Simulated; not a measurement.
# ErSbPb4: what a guessed cell relaxes into, part 2 of 2

Aim: relax a trial structure of ErSbPb4 and see where it ends.

DFT PBE, scalar-relativistic, plane waves, PAW; 4f electrons in the core of a trivalent norm-conserving potential. The steps go on from the part before.

## Step 4: Relaxation on the finer mesh

The end of the coarse run is made exact in the group found at a tolerance of 0.06 Å and reduced to its primitive cell.

input.yaml reads:

```yaml
crystal:
  lattice:
    - [0.0, 4.5563260496, 4.5563260496]
    - [4.5563260496, 0.0, 4.5563260496]
    - [4.5563260496, 4.5563260496, 0.0]
  atoms:
    - { symbol: Er, position: [0.5, 0.5, 0.5] }
    - { symbol: Sb, position: [0.25, 0.25, 0.25] }
    - { symbol: Pb, position: [0.8746105064, 0.3761684808, 0.8746105064] }
    - { symbol: Pb, position: [0.8746105064, 0.8746105064, 0.3761684808] }
    - { symbol: Pb, position: [0.3761684808, 0.8746105064, 0.8746105064] }
    - { symbol: Pb, position: [0.8746105064, 0.8746105064, 0.8746105064] }
basis:
  ecutwfc: 770
kpoints:
  mp_grid: { grid: [8, 8, 8] }
hamiltonian:
  xc: pbe
  pseudopotentials:
    kind: paw
    paw: { Er: "pseudopotentials/pbe/nc/lanthanide_3plus/Er.nc.paw" }
scf:
  occupations: { method: gaussian, width: 0.1 }
output:
  forces: true
  stress: true
  eigenvalues: true
  write_density: true
  write_potential: true
  elf: true
  volumetric_format: npy
relax:
  adjacent_minimum: "off"
  f_tol: 0.01
  max_steps: 80
  cell: { stress_tol: 0.05 }
```

Command:

```bash
dft run input.yaml --threads 1 --pin off --max-ram 2560MiB --backend cpu --events-out ev --progress --plain --runs-dir out
```

Standard output:

```text
Warning: RAYON_NUM_THREADS=1 ignored (pool sized by the plan → 1); use --threads N
Er: read from a norm-conserving record beside PAW files; such a site has no one-centre terms, and under a hybrid no exact exchange with its core (scaled_semilocal), whatever hamiltonian.pseudopotentials.frozen_core_exchange says
[... 10 set-up lines as earlier in the session ...]
Crystal: 6 atoms, lattice volume = 189.180 Å³
Basis set: ecut = 770 eV, 9257 PW (Γ), exchange–correlation on 120×120×120 points (8 copies of the dense FFT grid, shifted against one another)
Bands: 50, of which v1, the nominal top of the filled ones, is band 41 counted from 1 (40 counted from 0)
[... 1 set-up line as earlier in the session ...]
Space group: F-43m (ITA 216), of the structure as read, at distance tolerance 5.7e-5 Å
k-points: 29 of 512 (time reversal used)
[... 9 set-up lines as earlier in the session ...]
SCF iter   1: F=—  HF=-55339.813975 eV  |F-HF|=—  |Δ(HF+E_count)|=         —  Δρ=3.41e-2  dr2=9.22e0  ethr=3.10e-3  ⟨swp⟩=8.0  Hψ=6030  notcnv=0
preconditioner: auto → Kerker (q_TF=auto, 2.373 Å⁻¹)  [metal: Δε(μ)=0.047 eV  Ē_g=12.898 eV  σ=0.100 eV  W_gap=0.26  n_scr=50 (ndim 8)  ℏωp=21.6 eV  f_vac=0.000  D(μ)=5.19/eV (n_scr^D=26)]
SCF iter   2: F=—  HF=-55338.352247 eV  |F-HF|=—  |Δ(HF+E_count)|=    1.46e0  Δρ=1.48e-2  dr2=1.73e0  ethr=3.10e-3  ⟨swp⟩=3.2  Hψ=2291  notcnv=0  defer=63
SCF iter   3: F=—  HF=-55337.986724 eV  |F-HF|=—  |Δ(HF+E_count)|=   3.66e-1  Δρ=4.90e-3  dr2=1.33e-1  ethr=2.11e-3  ⟨swp⟩=3.7  Hψ=1955  notcnv=0  defer=63
SCF iter   4: F=—  HF=-55337.968921 eV  |F-HF|=—  |Δ(HF+E_count)|=   1.78e-2  Δρ=1.52e-3  dr2=5.28e-3  ethr=1.62e-4  ⟨swp⟩=3.0  Hψ=2725  notcnv=0  defer=66
SCF iter   5: F=—  HF=-55337.968136 eV  |F-HF|=—  |Δ(HF+E_count)|=   7.85e-4  Δρ=5.09e-4  dr2=7.61e-4  ethr=6.44e-6  ⟨swp⟩=2.0  Hψ=2569  notcnv=0  defer=66
SCF iter   6: F=—  HF=-55337.967981 eV  |F-HF|=—  |Δ(HF+E_count)|=   1.56e-4  Δρ=1.71e-4  dr2=1.00e-4  ethr=9.28e-7  ⟨swp⟩=2.0  Hψ=2543  notcnv=0  defer=66
SCF iter   7: F=—  HF=-55337.967966 eV  |F-HF|=—  |Δ(HF+E_count)|=   1.48e-5  Δρ=3.43e-5  dr2=2.95e-6  ethr=1.23e-7  ⟨swp⟩=2.1  Hψ=2547  notcnv=0  defer=66
SCF iter   8: F=—  HF=-55337.968116 eV  |F-HF|=—  |Δ(HF+E_count)|=   1.50e-4  Δρ=1.05e-5  dr2=2.71e-7  ethr=3.60e-9  ⟨swp⟩=2.0  Hψ=2564  notcnv=0  defer=66
SCF iter   9: F=-55337.968116 eV  HF=-55337.968116 eV  |F-HF|=1.05e-8  |Δ(HF+E_count)|=   5.92e-9  Δρ=4.16e-6  dr2=2.96e-8  ethr=1.22e-10  ⟨swp⟩=18.3  Hψ=12314  notcnv=0
SCF 1 converged in 9 iterations: F = -55337.968116 eV  dr2 = 2.96e-8
relax step   1: F+E_penalty+E_count = -55337.96811583 eV  Δ(F+E_penalty+E_count) = +0.000e0 eV  max|allowed force component| = 3.854e-3 eV/Å  Δτ_max = 0.0000 Å  P = -0.439 GPa  Ω = 189.180 Å³  (9 SCF iters, dr2 threshold 1.00e-7 eV, accepted)
Crystal: 6 atoms, lattice volume = 186.990 Å³
Basis set: ecut = 770 eV, 9185 PW (Γ), exchange–correlation on 120×120×120 points (8 copies of the dense FFT grid, shifted against one another)
[... 2 set-up lines as earlier in the session ...]
iter 1 solved again at ethr=2.73e-6 eV; its pass at ethr=3.10e-3 eV (dr2=2.24e-3 eV) is discarded
SCF iter   1: F=—  HF=-55337.971122 eV  |F-HF|=—  |Δ(HF+E_count)|=         —  Δρ=5.12e-4  dr2=2.25e-3  ethr=2.73e-6  ⟨swp⟩=3.0  Hψ=7981  notcnv=0
preconditioner: auto → Kerker (q_TF=auto, 2.378 Å⁻¹)  [metal: Δε(μ)=0.027 eV  Ē_g=14.231 eV  σ=0.100 eV  W_gap=0.15  n_scr=50 (ndim 8)  ℏωp=21.7 eV  f_vac=0.000  D(μ)=4.93/eV (n_scr^D=26)]
SCF iter   2: F=—  HF=-55337.970758 eV  |F-HF|=—  |Δ(HF+E_count)|=   3.63e-4  Δρ=2.73e-4  dr2=6.14e-4  ethr=2.73e-6  ⟨swp⟩=1.6  Hψ=1478  notcnv=0
SCF iter   3: F=—  HF=-55337.970633 eV  |F-HF|=—  |Δ(HF+E_count)|=   1.26e-4  Δρ=3.75e-5  dr2=4.98e-6  ethr=7.49e-7  ⟨swp⟩=2.0  Hψ=1631  notcnv=0
SCF iter   4: F=—  HF=-55337.970777 eV  |F-HF|=—  |Δ(HF+E_count)|=   1.44e-4  Δρ=1.17e-5  dr2=3.33e-7  ethr=5.88e-10  ⟨swp⟩=15.2  Hψ=13253  notcnv=0
SCF iter   5: F=-55337.970777 eV  HF=-55337.970777 eV  |F-HF|=2.17e-8  |Δ(HF+E_count)|=   3.80e-8  Δρ=3.92e-6  dr2=4.98e-8  ethr=4.06e-10  ⟨swp⟩=7.7  Hψ=10558  notcnv=0
SCF 2 converged in 5 iterations: F = -55337.970777 eV  dr2 = 4.98e-8
relax step   2: F+E_penalty+E_count = -55337.97077705 eV  Δ(F+E_penalty+E_count) = -2.661e-3 eV  max|allowed force component| = 6.325e-4 eV/Å  Δτ_max = 0.0010 Å  P = +0.061 GPa  Ω = 186.990 Å³  energy of the carried Pulay correction = +2.419e-5 eV  (5 SCF iters, dr2 threshold 4.82e-7 eV, accepted)
Crystal: 6 atoms, lattice volume = 187.253 Å³
iter 1 solved again at ethr=4.73e-8 eV; its pass at ethr=3.10e-3 eV (dr2=3.88e-5 eV) is discarded
SCF iter   1: F=—  HF=-55337.970683 eV  |F-HF|=—  |Δ(HF+E_count)|=         —  Δρ=6.16e-5  dr2=3.20e-5  ethr=4.73e-8  ⟨swp⟩=3.0  Hψ=6890  notcnv=0
preconditioner: auto → Kerker (q_TF=auto, 2.378 Å⁻¹)  [metal: Δε(μ)=0.033 eV  Ē_g=14.249 eV  σ=0.100 eV  W_gap=0.18  n_scr=50 (ndim 8)  ℏωp=21.7 eV  f_vac=0.000  D(μ)=4.92/eV (n_scr^D=26)]
SCF iter   2: F=—  HF=-55337.970688 eV  |F-HF|=—  |Δ(HF+E_count)|=   5.11e-6  Δρ=3.29e-5  dr2=8.67e-6  ethr=3.90e-8  ⟨swp⟩=1.6  Hψ=1498  notcnv=0
SCF iter   3: F=—  HF=-55337.970823 eV  |F-HF|=—  |Δ(HF+E_count)|=   1.35e-4  Δρ=4.20e-6  dr2=6.72e-8  ethr=1.06e-8  ⟨swp⟩=2.0  Hψ=1636  notcnv=0
SCF iter   4: F=-55337.970823 eV  HF=-55337.970823 eV  |F-HF|=1.90e-9  |Δ(HF+E_count)|=   1.16e-8  Δρ=1.44e-6  dr2=4.61e-9  ethr=1.13e-11  ⟨swp⟩=12.0  Hψ=10602  notcnv=0
SCF 3 converged in 4 iterations: F = -55337.970823 eV  dr2 = 4.61e-9
relax step   3: F+E_penalty+E_count = -55337.97082307 eV  Δ(F+E_penalty+E_count) = -4.601e-5 eV  max|allowed force component| = 6.204e-4 eV/Å  Δτ_max = 0.0001 Å  P = -0.001 GPa  Ω = 187.253 Å³  energy of the carried Pulay correction = +2.127e-5 eV  (4 SCF iters, dr2 threshold 9.27e-9 eV, accepted)
[... 1 set-up line as earlier in the session ...]
iter 1 solved again at ethr=4.23e-8 eV; its pass at ethr=3.10e-3 eV (dr2=3.47e-5 eV) is discarded
SCF iter   1: F=—  HF=-55337.970661 eV  |F-HF|=—  |Δ(HF+E_count)|=         —  Δρ=3.12e-6  dr2=5.10e-9  ethr=4.23e-8  ⟨swp⟩=4.7  Hψ=11156  notcnv=0
eigensolver tolerance schedule: the retry pair's looser diagonalisation over-reported the residual by 6811.76 of it (diagonalisation noise at 0.10 of the residual, at the tolerance the schedule requests for it); recorded, not acted on — ethr = c·dr2/N_el stays at c = 1.0e-1
preconditioner: auto → Kerker (q_TF=auto, 2.378 Å⁻¹)  [metal: Δε(μ)=0.032 eV  Ē_g=14.247 eV  σ=0.100 eV  W_gap=0.18  n_scr=50 (ndim 8)  ℏωp=21.7 eV  f_vac=0.000  D(μ)=4.92/eV (n_scr^D=26)]
SCF iter   2: F=—  HF=-55337.970804 eV  |F-HF|=—  |Δ(HF+E_count)|=   1.43e-4  Δρ=1.76e-6  dr2=2.62e-9  ethr=6.22e-12  ⟨swp⟩=3.8  Hψ=3877  notcnv=0
SCF iter   3: F=—  HF=-55337.970804 eV  |F-HF|=—  |Δ(HF+E_count)|=   1.48e-9  Δρ=2.25e-7  dr2=1.54e-10  ethr=3.20e-12  ⟨swp⟩=2.1  Hψ=2601  notcnv=0
SCF iter   4: F=-55337.970804 eV  HF=-55337.970804 eV  |F-HF|=2.18e-11  |Δ(HF+E_count)|=  1.46e-11  Δρ=1.30e-7  dr2=2.64e-11  ethr=1.00e-12  ⟨swp⟩=9.9  Hψ=8429  notcnv=0
SCF 4 converged in 4 iterations: F = -55337.970804 eV  dr2 = 2.64e-11
relax step   4: F+E_penalty+E_count = -55337.97080395 eV  Δ(F+E_penalty+E_count) = +1.912e-5 eV  max|allowed force component| = 6.195e-4 eV/Å  Δτ_max = 0.0000 Å  P = -0.002 GPa  Ω = 187.253 Å³  stress off target by 1.59e-3 GPa  SCF on the basis re-selected at this cell (its energy is not comparable with the rows above)  (4 SCF iters)
basis re-selected at this cell: Δ(F+E_penalty+E_count) = +1.912e-5 eV, ΔP = -0.000 GPa vs the last step (what re-selecting the basis moved, of the pressure what is left beyond the Pulay correction that the steps carried, after the strain that the cell walked since its last selection, with what the two solves' SCF thresholds leave and, on support functions, any second-order correction that the steps lacked; it is no measure of the basis error at this ecutwfc). This SCF's stress stands 1.59e-3 GPa from its target on what of the cell is left free (relax.cell.stress_tol is 5.00e-2 GPa) and its largest allowed force component is 6.19e-4 eV/Å (relax.f_tol is 1.00e-2 eV/Å): within both
SCF converged after 4 iterations
Free energy (F): -55337.970804 eV
Harris-Foulkes:  -55337.970804 eV  (|F-HF|=2.18e-11)
Internal energy: -55337.946205 eV  (E = F + TS)
E sigma→0 (E₀):  -55337.958504 eV
Entropy (-TS):   -0.024599 eV (-4.100 meV/atom)
Fermi energy:    10.284045 eV
--- Per-component energies (eV) ---
  E_band       = -491.611256
  E_kinetic    = 1663.195632
  E_local      = -6546.881677  (includes V_loc(G=0)·N_el)
  E_nonlocal   = 1753.820971
  E_hartree    = 2653.034037
  E_xc         = -1332.860610
  E_vxc        = -831.097970  (∫ρ·V_xc dr)
  E_paw        = -46199.610110  (= ΣΔE_a)
  E_vpaw       = -1836.716299  (= ΣTr[D̂ρ^β])
  E_aug_tail   = -0.000003  (compensation charges beyond the density's cutoff)
  E_ewald      = -7328.644445
  E_smearing   = -0.024599  (= −TS)
  E_closure    = 0.000000  (closes the sum)
  Σ components = -55337.970804   (vs F -55337.970804, Δ=0.00e0)
--- Forces (eV/Å), atoms counted from 1 ---
  atom   1  Er    -0.00000000     0.00000000    -0.00000000
  atom   2  Sb     0.00000000    -0.00000000    -0.00000000
  atom   3  Pb     0.00061945    -0.00061945     0.00061945
  atom   4  Pb     0.00061945     0.00061945    -0.00061945
  atom   5  Pb    -0.00061945     0.00061945     0.00061945
  atom   6  Pb    -0.00061945    -0.00061945    -0.00061945
  max |Σ_I F_I| component: 3.81e-17 eV/Å
--- Stress (GPa, compression-positive) ---
       -0.001594      -0.000000      -0.000000
       -0.000000      -0.001594       0.000000
       -0.000000       0.000000      -0.001594
  P = ⅓ Tr σ = -0.0016 GPa (-0.016 kbar)
--- Band table (eV; the first three rows and the last of 29) ---
  k-point 0: bands = ["-42.1144", "-18.4313", "-18.4313", "-18.4313", "-18.4311", "-18.4311", "-15.8060", "-15.8060", "-15.8060", "-7.1175", "-6.9225", "-6.9225", "-6.9225", "-6.8972", "-6.8972", "-6.6498", "-6.6498", "-6.6498", "-6.4932", "-6.4932", "-6.4932", "-6.4755", "-6.4755", "-6.4471", "-6.4471", "-6.4471", "-6.2693", "-6.2693", "-6.2693", "-1.2304", "2.3161", "3.3594", "3.3594", "3.3594", "5.6970", "6.9691", "6.9691", "6.9691", "8.5371", "8.5371", "9.9074", "9.9074", "9.9074", "10.8620", "12.8627", "12.8627", "12.8627", "13.7226", "13.7226", "15.4097"]
  k-point 1: bands = ["-42.1144", "-18.4313", "-18.4313", "-18.4313", "-18.4311", "-18.4311", "-15.8061", "-15.8060", "-15.8060", "-7.1008", "-6.9170", "-6.9126", "-6.9126", "-6.8838", "-6.8838", "-6.6498", "-6.6446", "-6.6446", "-6.4982", "-6.4982", "-6.4934", "-6.4785", "-6.4785", "-6.4679", "-6.4487", "-6.4487", "-6.2911", "-6.2911", "-6.2693", "-1.1536", "2.2111", "2.9760", "3.3164", "3.3164", "6.0525", "7.0529", "7.0529", "7.3116", "8.5282", "8.5282", "9.4883", "10.0906", "10.0906", "11.4050", "12.7739", "12.7739", "13.0169", "13.6352", "13.6352", "14.7650"]
  k-point 2: bands = ["-42.1144", "-18.4313", "-18.4313", "-18.4313", "-18.4311", "-18.4311", "-15.8063", "-15.8060", "-15.8060", "-7.0601", "-6.9031", "-6.9031", "-6.8961", "-6.8283", "-6.8283", "-6.6500", "-6.6293", "-6.6293", "-6.5259", "-6.5175", "-6.5175", "-6.4936", "-6.4820", "-6.4820", "-6.4557", "-6.4557", "-6.3481", "-6.3481", "-6.2693", "-0.9291", "1.7370", "2.5508", "3.2201", "3.2201", "6.4749", "7.1963", "7.1963", "8.2263", "8.6669", "8.6669", "9.2934", "10.4585", "10.4585", "11.9228", "12.5304", "12.5304", "13.1408", "13.5045", "13.5045", "14.0723"]
  k-point 28: bands = ["-42.1144", "-18.4313", "-18.4313", "-18.4313", "-18.4311", "-18.4311", "-15.8063", "-15.8063", "-15.8061", "-6.8606", "-6.8539", "-6.8533", "-6.8522", "-6.6916", "-6.6846", "-6.6673", "-6.6572", "-6.5903", "-6.5852", "-6.5849", "-6.5835", "-6.5315", "-6.5302", "-6.4893", "-6.4883", "-6.4589", "-6.4575", "-6.4139", "-6.4129", "0.3552", "0.4156", "1.3746", "2.6634", "3.2646", "7.2948", "7.4439", "8.0330", "9.6134", "9.7172", "9.7831", "10.3281", "10.4367", "10.6261", "11.6951", "12.0125", "12.3495", "12.7041", "12.9071", "13.1968", "13.5476"]
--- Relaxed structure (3 steps of the walk, 3 accepted, 1 SCFs on fresh bases) ---
  F+E_penalty+E_count = -55337.97080395 eV   max|allowed force component| = 6.195e-4 eV/Å   (the final SCF, on the basis selected at the relaxed cell)
  cell:  # Å, volume = 187.2529 Å³
    - [-2.165533113980625e-34, 4.540804908716602, 4.540804908716602]
    - [4.540804908716602, 9.171669659212063e-34, 4.540804908716602]
    - [4.540804908716602, 4.540804908716602, 1.8215955017601737e-33]
  atoms:
    - { symbol: Er, position: [0.5, 0.5, 0.5] }
    - { symbol: Sb, position: [0.25, 0.25, 0.25] }
    - { symbol: Pb, position: [0.8746767248224948, 0.3759698255325158, 0.8746767248224947] }
    - { symbol: Pb, position: [0.8746767248224948, 0.8746767248224948, 0.3759698255325158] }
    - { symbol: Pb, position: [0.3759698255325158, 0.8746767248224948, 0.8746767248224947] }
    - { symbol: Pb, position: [0.8746767248224948, 0.8746767248224948, 0.8746767248224948] }
```

Wall time 7.6 min (1 thread of Intel Xeon at 2.50GHz (Skylake/Cascade Lake), shared host); peak memory 0.9 GiB.

Step by step:

| step | energy from step 1 (eV/cell) | largest force component (eV/Å) | pressure (GPa) | volume (Å³) |
| --- | --- | --- | --- | --- |
| 1 | 0.0000 | 0.0039 | -0.44 | 189.18 |
| 2 | -0.0027 | 0.0006 | 0.06 | 186.99 |
| 3 | -0.0027 | 0.0006 | 0.00 | 187.25 |
| 4 | -0.0027 | 0.0006 | 0.00 | 187.25 |

Step 1 is the start. Step 4 repeats the geometry before it on a plane-wave basis chosen anew for that cell, so its energy need not be comparable with the rows above.

Lengths and angles in the start's conventional setting:

|  | before | after | change |
| --- | --- | --- | --- |
| a (Å) | 9.113 | 9.082 | -0.3 % |
| b (Å) | 9.113 | 9.082 | -0.3 % |
| c (Å) | 9.113 | 9.082 | -0.3 % |
| volume (Å³/atom) | 31.53 | 31.21 | -1.0 % |
| shortest distance (Å) | 3.212 | 3.203 | -0.3 % |
| space group (0.01 Å) | F-43m | F-43m | same |

The run keeps the 24 symmetry operations of the start, so it could not have lowered the symmetry.

The maps below are laid out on this run's own conventional cell (a, b, c = 9.082, 9.082, 9.082 Å).

Density in a lattice plane of the grid's cell (edges 9.08 and 9.08 Å, at 0.125 of the third edge), which holds Pb.

Ten even steps from ' ' (0.06 e/Å³) to '@' (8.09 e/Å³):
```
                                        ::::::  
                                      ..**@@**..
                                      ..**@@**..
                                        ::::::  
                                                
                            ::::::              
                          ..**@@**..            
                          ..**@@**..            
                            ::::::              
                                                
                ::::::                          
              ..**@@**..                        
              ..**@@**..                        
                ::::::                          
                                                
    ::::::                                      
  ..**@@**..                                    
  ..**@@**..                                    
    ::::::                                      
                                                
```
Columns run along the first of these edges and rows up along the second, over one cell in 24 and 20 even steps from the bottom left corner. Atoms in the plane (fractional): Pb at (0.13, 0.13), Pb at (0.63, 0.63), Pb at (0.37, 0.37), Pb at (0.87, 0.87).

ELF in the same plane.

Ten even steps from '0' (0.01) to '9' (0.57):
```
533333333212221245666566
642123566421112455661016
632257899853235555661016
532578899853455544566566
434798789743466654445666
435899887523566566544555
235899875223661016655553
112466532124661016655421
221233333333566566654212
431134456655455665443113
221245666566533333333212
112455661016642123566421
235555661016632257899853
455544566566532578899853
466654445666434798789743
566566544555435899887523
661016655553235899875223
661016655421112466532124
566566654212221233333333
455665443113431134456655
```
Columns run along the first of these edges and rows up along the second, over one cell in 24 and 20 even steps from the bottom left corner. Atoms in the plane (fractional): Pb at (0.13, 0.13), Pb at (0.63, 0.63), Pb at (0.37, 0.37), Pb at (0.87, 0.87).

Both are smooth fields of the valence electrons: close to the nuclei they are not physical.

Maxima of ELF outside the ion cores: 0.62 beside Sb, off the lines to its neighbours, 1.4 Å from Sb.

## Step 5: Variant: ecutrho_ratio 6, dispersion d4

input.yaml reads:

```yaml
crystal:
  lattice:
    - [0.0, 4.5408049087, 4.5408049087]
    - [4.5408049087, 0.0, 4.5408049087]
    - [4.5408049087, 4.5408049087, 0.0]
  atoms:
    - { symbol: Er, position: [0.5, 0.5, 0.5] }
    - { symbol: Sb, position: [0.25, 0.25, 0.25] }
    - { symbol: Pb, position: [0.8746767248, 0.3759698255, 0.8746767248] }
    - { symbol: Pb, position: [0.8746767248, 0.8746767248, 0.3759698255] }
    - { symbol: Pb, position: [0.3759698255, 0.8746767248, 0.8746767248] }
    - { symbol: Pb, position: [0.8746767248, 0.8746767248, 0.8746767248] }
basis:
  ecutwfc: 770
  ecutrho_ratio: 6
kpoints:
  mp_grid: { grid: [8, 8, 8] }
hamiltonian:
  xc: pbe
  pseudopotentials:
    kind: paw
    paw: { Er: "pseudopotentials/pbe/nc/lanthanide_3plus/Er.nc.paw" }
  dispersion: d4
scf:
  occupations: { method: gaussian, width: 0.1 }
output:
  forces: true
  eigenvalues: true
  stress: true
```

Command:

```bash
dft run input.yaml --threads 1 --pin off --max-ram 2560MiB --backend cpu --events-out ev --progress --plain --runs-dir out
```

Standard output (excerpt; [...] marks lines left out):

```text
Warning: RAYON_NUM_THREADS=1 ignored (pool sized by the plan → 1); use --threads N
Er: read from a norm-conserving record beside PAW files; such a site has no one-centre terms, and under a hybrid no exact exchange with its core (scaled_semilocal), whatever hamiltonian.pseudopotentials.frozen_core_exchange says
[...]
[... 5 set-up lines as earlier in the session ...]
[...]
Crystal: 6 atoms, lattice volume = 187.253 Å³
Basis set: ecut = 770 eV, 9185 PW (Γ), exchange–correlation on 144×144×144 points (8 copies of the dense FFT grid, shifted against one another)
Bands: 50, of which v1, the nominal top of the filled ones, is band 41 counted from 1 (40 counted from 0)
[... 1 set-up line as earlier in the session ...]
[...]
WARN: dispersion: an atom stands within reach of a switch of its C6 between two reference coordination numbers of its element: through that C6 alone, e_disp changes by 0.025 eV or more while the distances to its neighbours run over a stretch of 0.05 Å that contains this geometry (sites [...]
SCF converged after 9 iterations
Free energy (F): -55340.294215 eV
[...]
E sigma→0 (E₀):  -55340.281916 eV
Entropy (-TS):   -0.024599 eV (-4.100 meV/atom)
Fermi energy:    10.284037 eV
[...]
--- Forces (eV/Å), atoms counted from 1 ---
  atom   1  Er     0.00000000    -0.00000000    -0.00000000
  atom   2  Sb     0.00000000     0.00000000    -0.00000000
  atom   3  Pb     0.01779565    -0.01779565     0.01779565
  atom   4  Pb     0.01779565     0.01779565    -0.01779565
  atom   5  Pb    -0.01779565     0.01779565     0.01779565
  atom   6  Pb    -0.01779565    -0.01779565    -0.01779565
[...]
--- Stress (GPa, compression-positive) ---
       -0.868508       0.000000       0.000000
        0.000000      -0.868508       0.000000
       -0.000000       0.000000      -0.868508
  P = ⅓ Tr σ = -0.8685 GPa (-8.685 kbar)
--- Band table (eV; the first three rows and the last of 29) ---
[...]
```

It took 1.8 min on 1 thread of Intel Xeon at 2.50GHz (Skylake/Cascade Lake), shared host; peak memory 0.98 GiB.

```tsv
run	ending	energy change	pressure (GPa)	gap (eV)	force (eV/Å)	cycles	time
step 4	converged	0	0.0	0.00	0.00	-	7.6 min
variant	converged	-387.2 meV/atom (offset of the dispersion model)	-0.9	0.00	0.03	9	1.8 min
```

Changing the numerical grids and dispersion term moves the energy by -387.2 meV/atom, and the pressure goes from 0.0 to -0.9 GPa and the largest force goes from 0.00 to 0.03 eV/Å.

## Step 6: Outcome

This closing draws on all 2 parts. Changes of volume or cell count from the first structure of part 1.

| quantity | value |
| --- | --- |
| symmetry at the end (tolerance 0.05 Å) | space group F-43m (No. 216) |
| conventional cell | a = 9.082 Å, b = 9.082 Å, c = 9.082 Å, α = 90.00°, β = 90.00°, γ = 90.00° |
| volume | 31.21 Å³/atom |
| energy over the elements | +0.10 eV/atom |
| gap on the mesh | none (metal) |

**Reading.** The space group F-43m (No. 216) is kept, and the volume per atom grows by 13.1 % from the first guess. With a positive formation energy it can't be a ground state. No finished test with a distortion of lower symmetry is shown, so the end may be a saddle point. The runs treat Er, Pb, Sb without spin-orbit coupling. The lanthanide's 4f electrons sit in the core of its potential, so it is trivalent by construction and shows no f bands or moments.

